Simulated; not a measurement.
Runs of the program on IrRu. The structure is hexagonal, space group P-6m2 (No. 187). The conventional cell has a = 2.725 Å, b = 2.725 Å, c = 4.331 Å, α = 90.00°, β = 90.00°, γ = 120.00°. Ir (site symmetry -6m2) is surrounded by 6 Ru at 2.68 Å and 6 Ir at 2.72 Å. Ru (site symmetry -6m2) is surrounded by 6 Ir at 2.68 Å and 6 Ru at 2.72 Å. The cell comes from a database or a generator and needn't be the stable form of this composition.

```tsv
task	level	spin	k mesh	cutoff (eV)	q mesh	points for each segment of the path	atoms under strain	gap on the mesh (eV)	pressure (GPa)	V0 of scaled cells (Å³/atom)	B0 (GPa)
equation of state	LDA	off	11 × 11 × 6	420	-	-	-	-	-	(b)	388
equation of state	r2SCAN	off	11 × 11 × 6	500	-	-	-	-	-	13.85	359
phonons	PBEsol	off	10 × 10 × 6	420	2 × 2 × 2	8	-	none	-	-	-
elastic constants	PBEsol	off	10 × 10 × 6	420	-	-	clamped	none	-6.2	-	-
band structure	PBEsol	SOC, no magnetisation	11 × 11 × 6	420	-	14	-	none	(a)	-	-
```

Alike in all rows: potentials or basis built-in PAW; cell as given; smearing fermi-dirac 0.05 eV.

Question: Estimate the missing entries.

Answer: (a) -5.8; (b) 13.47.

Caveats: the PAW data sets come from PBE, with cores solved anew for the run's functional, which leaves a small shift of forces and pressure (some runs); the cell was scaled at fixed shape and fractional positions, which overstates the stiffness of a crystal with free parameters, most of all of layers and chains (some runs); the PAW data sets were made with another functional, which shifts forces and pressure a little (some runs); some levels weren't fully converged (some runs); the cell is more than 3 GPa from zero pressure, which shifts response properties (some runs); elastic constants of metals need much finer meshes, so these are rough (some runs).

A k mesh can miss the band edges, and rows without SOC leave out spin-orbit coupling on Ir, Ru.

A gap of «none» marks a metal or a gap under the smearing width.

Wall times: PBEsol band structure with spin-orbit coupling (2 atoms), 14 s on 2 threads; PBEsol elastic-constant run (2 atoms), 17 s on 2 threads; LDA equation of state (2 atoms), 21 s on one thread; r2SCAN equation of state (2 atoms), 24 s on 2 threads; PBEsol phonon run, 49 s on 2 threads. They ran on Arm Neoverse V2 or Intel Xeon at 2.3 GHz. Launch command of the longest: `dft run input.yaml --threads 2 --pin off --max-ram 5632MiB --backend cpu --events-out ev --progress --plain --runs-dir out`. The times give a sense of scale, and aren't a controlled comparison. The hosts were shared with other jobs. The program was a development build.
